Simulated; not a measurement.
# In: response to strain

In is deformed so: zz strain of -2 %. What stress and forces result, by LAPW, PAW and all-electron datasets made for the crystal?

Method: DFT LDA, scalar-relativistic.

## Step 1: The system as given

It takes space group I4/mmm (No. 139, tetragonal). The conventional cell has a = 3.252 Å, b = 3.252 Å, c = 4.948 Å, α = 90.00°, β = 90.00°, γ = 90.00°. Around In (site symmetry 4/mmm) lie 12 In at 3.25 to 3.38 Å.

Coordinates:

```cif
data_structure
_symmetry_space_group_name_H-M 'I4/mmm'
_symmetry_Int_Tables_number 139
_cell_length_a 3.2523
_cell_length_b 3.2523
_cell_length_c 4.9479
_cell_angle_alpha 90.000
_cell_angle_beta 90.000
_cell_angle_gamma 90.000
_cell_volume 52.34
loop_
_atom_site_label
_atom_site_type_symbol
_atom_site_symmetry_multiplicity
_atom_site_Wyckoff_symbol
_atom_site_fract_x
_atom_site_fract_y
_atom_site_fract_z
_atom_site_occupancy
In1 In 2 a 0.00000 0.00000 0.00000 1
```

The file gives the conventional cell by its symmetry; the runs use the cell typed in the input.

## Step 2: The deformed structure

Space group I4/mmm before, I4/mmm after.

## Step 3: Full-potential LAPW

The input, input.yaml:

```yaml
crystal:
  lattice:
    - [-1.62615, 1.62615, 2.424471]
    - [1.62615, -1.62615, 2.424471]
    - [1.62615, 1.62615, -2.424471]
  atoms:
    - { symbol: In, position: [0.0, 0.0, 0.0] }
kpoints:
  mp_grid: { grid: [12, 12, 14] }
  band_path:
    path:
      - [0.0, 0.0, 0.0]
      - [0.0, 0.0, 0.5]
      - [0.25, 0.25, 0.25]
      - [0.0, 0.5, 0.0]
      - [0.0, 0.0, 0.0]
      - [0.5, 0.5, -0.5]
      - [0.3624675484, 0.6375324516, -0.3624675484]
      - [-0.3624675484, 0.3624675484, 0.3624675484]
      - [0.0, 0.0, 0.0]
    npoints: 5
scf:
  occupations: { method: fermi_dirac, width: 0.05 }
hamiltonian:
  xc: lda
  pseudopotentials: { kind: all_electron, lapw: { basis_error: 0.001 } }
output:
  forces: true
  stress: true
  eigenvalues: true
```

Run with:

```bash
$ dft run input.yaml --threads 1 --pin off --max-ram 3072MiB --backend cpu --events-out ev --progress --plain --runs-dir out
```

Standard output:

```text
Warning: crystal.symmetry: narrowed to the stabiliser of the k-point mesh — unitary ops 16 → 4; excluded 12 operations that carry a point of the 12×12×14 mesh (shift [0, 0, 0]) off the mesh (the run samples exactly the mesh kpoints.mp_grid names, as under crystal.symmetry.detect: false, and its converged state has the mesh's symmetry, not the crystal's; ε∞, the Born charges and the force constants of a linear response (`dielectric:` by the response, `phonons.method: dfpt`) are averaged over those of the crystal's operations that the state keeps within a tolerance, where `mesh_tensors`, `unaveraged_element` or `gamma_mean_max_change_ev_ang2` stands beside them; a row that `dielectric.field_direction` solves alone is averaged likewise, with nothing beside; a Γ-centred mesh of equal divisions is mapped onto itself by every operation and keeps the whole group, as does a half-shifted one under kpoints.further_shifts: images)
LAPW: plane waves up to 6.856 Å⁻¹, error target 1.0e-3 eV per atom; small_component_spin mean_spin; In in spheres of 1.626 Å, 21 of its electrons in bands, Dirac shells []
Engine: dft
Pseudopotentials: kind: all_electron
Pseudopotential: In, LAPW, valence charge 21, Koelling and Harmon's equation, gaussian nucleus
Functional definition: SPW92
  exchange = slater_x
  correlation = pw_c
Crystal: 1 atoms, lattice volume = 25.645 Å³
Basis set: ecut = 179.09282164073403 eV, 145 PW (Γ), exchange–correlation at level 2
Bands: 15, of which v1, the nominal top of the filled ones, is band 11 counted from 1 (10 counted from 0)
Symmetry: 4 space group operations
k-points: 554 of 2016
Non-local potential: In, projectors of the file, none
Initial density: superposition of atomic densities (chi_scale 0.1, normalization cell)
Initial wavefunctions: plane waves of lowest kinetic energy (no species holds an atomic orbital)
Functional: x = slater, c = lda
iter 1 solved again at ethr=2.77e-5 eV; its pass at ethr=1.00e-1 eV (dr2=5.82e-3 eV) is discarded
SCF iter   1: F=—  HF=-159905.484568 eV  |F-HF|=—  |Δ(HF+E_count)|=         —  Δρ=5.77e-3  dr2=5.88e-3  ethr=2.77e-5  ⟨swp⟩=3.6  Hψ=60516  notcnv=0
preconditioner: auto → Kerker (q_TF=auto, 2.639 Å⁻¹)  [metal: Δε(μ)=0.010 eV  Ē_g=19.398 eV  σ=0.050 eV  W_gap=0.05  n_scr=10 (ndim 8)  ℏωp=26.4 eV  f_vac=0.000  D(μ)=0.55/eV (n_scr^D=0)]
SCF iter   2: F=—  HF=-159905.451967 eV  |F-HF|=—  |Δ(HF+E_count)|=   3.26e-2  Δρ=3.10e-3  dr2=2.11e-3  ethr=2.77e-5  ⟨swp⟩=2.0  Hψ=24135  notcnv=0
SCF iter   3: F=—  HF=-159905.449237 eV  |F-HF|=—  |Δ(HF+E_count)|=   2.73e-3  Δρ=2.10e-3  dr2=1.09e-3  ethr=1.01e-5  ⟨swp⟩=2.0  Hψ=23604  notcnv=0
SCF iter   4: F=—  HF=-159905.448808 eV  |F-HF|=—  |Δ(HF+E_count)|=   4.29e-4  Δρ=9.14e-4  dr2=2.52e-4  ethr=5.18e-6  ⟨swp⟩=2.0  Hψ=23604  notcnv=0
iter 5 solved again at ethr=5.88e-8 eV; its pass at ethr=1.20e-6 eV (dr2=1.23e-5 eV) is discarded
SCF iter   5: F=—  HF=-159905.448851 eV  |F-HF|=—  |Δ(HF+E_count)|=   4.30e-5  Δρ=1.94e-4  dr2=1.23e-5  ethr=5.88e-8  ⟨swp⟩=2.0  Hψ=40006  notcnv=0
SCF iter   6: F=—  HF=-159905.448852 eV  |F-HF|=—  |Δ(HF+E_count)|=   6.72e-7  Δρ=4.65e-5  dr2=5.43e-7  ethr=5.88e-8  ⟨swp⟩=2.0  Hψ=23604  notcnv=0
SCF iter   7: F=-159905.448852 eV  HF=-159905.448852 eV  |F-HF|=2.62e-9  |Δ(HF+E_count)|=  1.16e-10  Δρ=1.20e-5  dr2=5.28e-8  ethr=2.58e-9  ⟨swp⟩=2.0  Hψ=23604  notcnv=0
SCF 1 converged in 7 iterations: F = -159905.448852 eV  dr2 = 5.28e-8
NSCF: frozen V_eff on 41 k-points
SCF converged after 7 iterations
Free energy (F): -159905.448852 eV
Harris-Foulkes:  -159905.448852 eV  (|F-HF|=2.62e-9)
Internal energy: -159905.444500 eV  (E = F + TS)
E sigma→0 (E₀):  -159905.446676 eV
Entropy (-TS):   -0.004351 eV (-4.351 meV/atom)
Fermi energy:    13.502701 eV
--- Per-component energies (eV) ---
  E_band       = -544.043382
  E_kinetic    = 167793.927078
  E_xc         = -4210.459164
  E_electrostatic = -323488.912414  (all electrons and nuclei)
  E_smearing   = -0.004351  (= −TS)
  E_closure    = 0.000000  (closes the sum)
  E_atoms      = -159902.245388  (free atoms, spherical and without spin; not in F)
  Σ components = -159905.448852   (vs F -159905.448852, Δ=0.00e0)
  Basis errors (estimates in eV, not in F): energy 2.1e-4 per atom: plane waves 2.1e-4 (1.1e-4 summed), levels above the bands 2.3e-117, relativity 2.6e-9, radial functions 2.2e-6, core shells 1.1e-9; eigenvalues (radial functions only) 1.6e-5; not estimated: angular momenta, meshes, grids; target (lapw.basis_error) 1.0e-3; muffin-tin radii In 1.626 Å
--- Forces (eV/Å), atoms counted from 1 ---
  atom   1  In    -0.00000000    -0.00000000     0.00000000
  max |Σ_I F_I| component: 1.97e-31 eV/Å
--- Stress (GPa, compression-positive) ---
       -1.875528      -0.122524       0.249640
       -0.122524      -1.875528       0.249640
        0.249640       0.249640      -1.592351
  P = ⅓ Tr σ = -1.7811 GPa (-17.811 kbar)
--- Band table (eV; the first three rows and the last of 554) ---
  k-point 0: bands = ["-101.5371", "-60.1292", "-60.1233", "-60.1226", "-1.0770", "-0.9971", "-0.9964", "-0.8797", "-0.8008", "3.8089", "24.1203", "24.1212", "24.2506", "25.2242", "27.7134"]
  k-point 1: bands = ["-101.5370", "-60.1293", "-60.1237", "-60.1228", "-1.0551", "-1.0089", "-0.9818", "-0.8753", "-0.8093", "3.9653", "23.2060", "23.3398", "23.5780", "24.5817", "28.7163"]
  k-point 2: bands = ["-101.5369", "-60.1297", "-60.1249", "-60.1235", "-1.0438", "-0.9929", "-0.9383", "-0.8825", "-0.8167", "4.4380", "21.6437", "21.8026", "22.4287", "23.5698", "26.5711"]
  k-point 553: bands = ["-101.5365", "-60.1367", "-60.1262", "-60.1254", "-1.2774", "-1.1586", "-0.6790", "-0.6388", "-0.6382", "10.7574", "10.9166", "18.0552", "18.0559", "21.6674", "21.7568"]
```

It took 22 s on 1 thread of Intel Xeon 6975P-C (Granite Rapids), shared host; peak memory 0.57 GiB.

Result: pressure -1.78 GPa; no gap.

## Step 4: PAW on the default files

The input, input.yaml:

```yaml
crystal:
  lattice:
    - [-1.62615, 1.62615, 2.424471]
    - [1.62615, -1.62615, 2.424471]
    - [1.62615, 1.62615, -2.424471]
  atoms:
    - { symbol: In, position: [0.0, 0.0, 0.0] }
kpoints:
  mp_grid: { grid: [12, 12, 14] }
scf:
  occupations: { method: fermi_dirac, width: 0.05 }
hamiltonian:
  xc: lda
  pseudopotentials: { kind: paw }
output:
  forces: true
  stress: true
  eigenvalues: true
  efg: { contact_densities: true }
  write_density: true
  write_potential: true
  elf: true
  volumetric_format: npy
```

Run with:

```bash
$ dft run input.yaml --threads 1 --pin off --max-ram 3072MiB --backend cpu --events-out ev --progress --plain --runs-dir out
```

Standard output:

```text
Warning: crystal.symmetry: narrowed to the stabiliser of the k-point mesh — unitary ops 16 → 4; excluded 12 operations that carry a point of the 12×12×14 mesh (shift [0, 0, 0]) off the mesh (the run samples exactly the mesh kpoints.mp_grid names, as under crystal.symmetry.detect: false, and its converged state has the mesh's symmetry, not the crystal's; ε∞, the Born charges and the force constants of a linear response (`dielectric:` by the response, `phonons.method: dfpt`) are averaged over those of the crystal's operations that the state keeps within a tolerance, where `mesh_tensors`, `unaveraged_element` or `gamma_mean_max_change_ev_ang2` stands beside them; a row that `dielectric.field_direction` solves alone is averaged likewise, with nothing beside; a Γ-centred mesh of equal divisions is mapped onto itself by every operation and keeps the whole group, as does a half-shifted one under kpoints.further_shifts: images)
In: output.efg is read without spin–orbit coupling, which moves field gradients at and beside such atoms by some per cent and up to a factor of two; PAW files take it under magnetization.noncollinear and magnetization.spin_orbit
[... 1 set-up line as earlier in the session ...]
Pseudopotentials: kind: paw
Pseudopotential: In, paw, valence charge 13, recommended cutoff 420 eV (normal)
[... 3 set-up lines as earlier in the session ...]
Crystal: 1 atoms, lattice volume = 25.645 Å³
Basis set: ecut = 420 eV, 533 PW (Γ)
Bands: 11, of which v1, the nominal top of the filled ones, is band 7 counted from 1 (6 counted from 0)
[... 1 set-up line as earlier in the session ...]
k-points: 554 of 2016
Non-local potential: In, projectors of the file, l = 0: 2, l = 1: 2, l = 2: 2, l = 3: 2
PAW form: soft (Blöchl's): semilocal exchange-correlation on the pseudo side does not see the compensation charge
PAW frozen core: In, regenerated for the run's functional, and the local potential with it (the file was generated under x = pbe(κ = 0.804, μ = 0.2195149727645171), c = pbe(β = 0.06672455060314922))
PAW one-centre angular grid: In, 590 points (default); XC on 64 Gauss nodes
Initial density: superposition of atomic densities (neutral atoms: chi_scale 0, normalization atom), corrected by the library's trained network
Initial wavefunctions: pseudopotential atomic-orbital guess
[... 1 set-up line as earlier in the session ...]
SCF iter   1: F=—  HF=-5457.159965 eV  |F-HF|=—  |Δ(HF+E_count)|=         —  Δρ=7.31e-3  dr2=7.72e-3  ethr=1.77e-3  ⟨swp⟩=5.4  Hψ=36879  notcnv=0
preconditioner: auto → none  [metal: Δε(μ)=0.002 eV  Ē_g=19.675 eV  σ=0.050 eV  W_gap=0.01  n_scr=8 (ndim 8)  ℏωp=26.4 eV  f_vac=0.000  D(μ)=0.54/eV (n_scr^D=0)  sad-step TF]
SCF iter   2: F=—  HF=-5457.156458 eV  |F-HF|=—  |Δ(HF+E_count)|=   3.51e-3  Δρ=3.05e-3  dr2=1.31e-3  ethr=5.93e-5  ⟨swp⟩=3.0  Hψ=14928  notcnv=0  defer=121
SCF iter   3: F=—  HF=-5457.155987 eV  |F-HF|=—  |Δ(HF+E_count)|=   4.70e-4  Δρ=2.50e-4  dr2=9.92e-6  ethr=1.01e-5  ⟨swp⟩=2.0  Hψ=8736  notcnv=0  defer=121
SCF iter   4: F=—  HF=-5457.155987 eV  |F-HF|=—  |Δ(HF+E_count)|=   2.52e-7  Δρ=1.29e-4  dr2=3.23e-6  ethr=7.63e-8  ⟨swp⟩=2.0  Hψ=9524  notcnv=0  defer=121
SCF iter   5: F=—  HF=-5457.155986 eV  |F-HF|=—  |Δ(HF+E_count)|=   1.56e-6  Δρ=2.45e-5  dr2=1.29e-7  ethr=2.48e-8  ⟨swp⟩=2.3  Hψ=9502  notcnv=0  defer=121
SCF iter   6: F=-5457.155985 eV  HF=-5457.155985 eV  |F-HF|=4.89e-10  |Δ(HF+E_count)|=   6.86e-8  Δρ=1.34e-6  dr2=4.45e-10  ethr=7.69e-10  ⟨swp⟩=9.0  Hψ=40195  notcnv=0
SCF 1 converged in 6 iterations: F = -5457.155985 eV  dr2 = 4.45e-10
SCF converged after 6 iterations
Free energy (F): -5457.155985 eV
Harris-Foulkes:  -5457.155985 eV  (|F-HF|=4.89e-10)
Internal energy: -5457.151633 eV  (E = F + TS)
E sigma→0 (E₀):  -5457.153809 eV
Entropy (-TS):   -0.004353 eV (-4.353 meV/atom)
Fermi energy:    10.148484 eV
--- Per-component energies (eV) ---
  E_band       = -23.874648
  E_kinetic    = 242.252611
  E_local      = -1066.002560  (includes V_loc(G=0)·N_el)
  E_nonlocal   = 369.176367
  E_hartree    = 415.733837
  E_xc         = -214.251301
  E_vxc        = -101.826129  (∫ρ·V_xc dr)
  E_paw        = -4012.672376  (= ΣΔE_a)
  E_vpaw       = -298.943477  (= ΣTr[D̂ρ^β])
  E_aug_tail   = 0.000025  (compensation charges beyond the density's cutoff)
  E_ewald      = -1191.672771
  E_core_change = 0.284536  (= ΣΔE_core)
  E_smearing   = -0.004353  (= −TS)
  E_closure    = 0.000000  (closes the sum)
  Σ components = -5457.155985   (vs F -5457.155985, Δ=0.00e0)
--- Forces (eV/Å), atoms counted from 1 ---
  atom   1  In    -0.00000000    -0.00000000     0.00000000
  max |Σ_I F_I| component: 3.94e-31 eV/Å
--- Stress (GPa, compression-positive) ---
       -1.887608      -0.122929       0.249900
       -0.122929      -1.887608       0.249900
        0.249900       0.249900      -1.605568
  P = ⅓ Tr σ = -1.7936 GPa (-17.936 kbar)
--- PAW observables at the nuclei: V_zz in 10²¹ V/m², potentials from the cell's mean, atoms counted from 1 ---
  atom   1  In V_zz =    +1.604132   η = 0.1618   by run symmetry: allowed
            electrostatic potential = -7940.323478 V   contact ρ = 1128539.143801 e/Å³
--- Band table (eV; the first three rows and the last of 554) ---
  k-point 0: bands = ["-4.4380", "-4.3587", "-4.3580", "-4.2416", "-4.1623", "0.4556", "20.7667", "20.7676", "20.8967", "21.8763", "24.3575"]
  k-point 1: bands = ["-4.4162", "-4.3704", "-4.3434", "-4.2372", "-4.1708", "0.6120", "19.8519", "19.9854", "20.2243", "21.2323", "25.3622"]
  k-point 2: bands = ["-4.4053", "-4.3540", "-4.3000", "-4.2443", "-4.1783", "1.0845", "18.2893", "18.4481", "19.0744", "20.2189", "23.2192"]
  k-point 553: bands = ["-4.6381", "-4.5199", "-4.0407", "-4.0010", "-4.0003", "7.4029", "7.5628", "14.7023", "14.7030", "18.3120", "18.4015"]
```

It took 6.8 s on 1 thread of Intel Xeon 6975P-C (Granite Rapids), shared host; peak memory 0.48 GiB.

In short: pressure -1.79 GPa; no gap; Vzz In 1.6 (10²¹ V/m²).

The fields are shown in the conventional cell of this run's space group, carried over from its grid by interpolation.

Density in a lattice plane of the grid's cell (edges 3.25 and 4.85 Å, at 0.000 of the third edge), which holds In.

Values in e/Å³, 12 rows by 8 columns:
```
 6.77  3.69  0.75  0.21  0.13  0.21  0.75  3.69
 1.22  0.76  0.30  0.14  0.11  0.14  0.30  0.76
 0.23  0.19  0.14  0.10  0.09  0.10  0.14  0.19
 0.09  0.09  0.09  0.10  0.11  0.10  0.09  0.09
 0.06  0.07  0.09  0.12  0.13  0.12  0.09  0.07
 0.05  0.06  0.09  0.13  0.15  0.13  0.09  0.06
 0.06  0.07  0.09  0.12  0.13  0.12  0.09  0.07
 0.09  0.09  0.09  0.10  0.11  0.10  0.09  0.09
 0.23  0.19  0.14  0.10  0.09  0.10  0.14  0.19
 1.22  0.76  0.30  0.14  0.11  0.14  0.30  0.76
 6.77  3.69  0.75  0.21  0.13  0.21  0.75  3.69
12.91  6.72  1.20  0.25  0.15  0.25  1.20  6.72
```
Columns run along the first of these edges and rows up along the second, over one cell in 8 and 12 even steps from the bottom left corner. Atoms in the plane (fractional): In at (0.00, 0.00).

ELF in the same plane.

Ten even steps from ' ' (0.00) to '@' (0.29):
```
    ..**@@@@%%@@@@@@%%@@@@**..  
::--++@@@@%%@@@@@@@@@@%%@@@@++--
##%%@@@@%%%%@@@@%%@@@@%%%%@@@@%%
@@@@@@%%%%@@@@%%%%%%@@@@%%%%%%@@
%%%%%%%%@@%%%%%%%%%%%%%%@@%%%%%%
%%%%%%%%####%%%%%%%%%%%%##%%%%%%
********####%%%%%%%%%%####******
======++##%%%%@@@@@@%%%%##++====
----==++##%%@@@@@@@@@@%%##++==--
::--==++##%%@@@@@@@@@@%%##++==--
----==++##%%@@@@@@@@@@%%##++==--
======++##%%%%@@@@@@%%%%##++====
********####%%%%%%%%%%####******
%%%%%%%%##%%%%%%%%%%%%####%%%%%%
%%%%%%%%@@%%%%%%%%%%%%%%@@%%%%%%
@@@@%%%%%%@@@@%%%%%%@@@@%%%%@@@@
##%%@@@@%%%%@@@@%%@@@@%%%%@@@@%%
::--++@@@@%%@@@@@@@@@@%%@@@@++--
    ..**@@@@%%@@@@@@%%@@@@**..  
      ++@@@@%%@@@@@@%%@@@@++    
```
Columns run along the first of these edges and rows up along the second, over one cell in 16 and 20 even steps from the bottom left corner. Atoms in the plane (fractional): In at (0.00, 0.00).

Both are smooth fields of the valence electrons: close to the nuclei they are not physical.

[end of part 1 of 2]
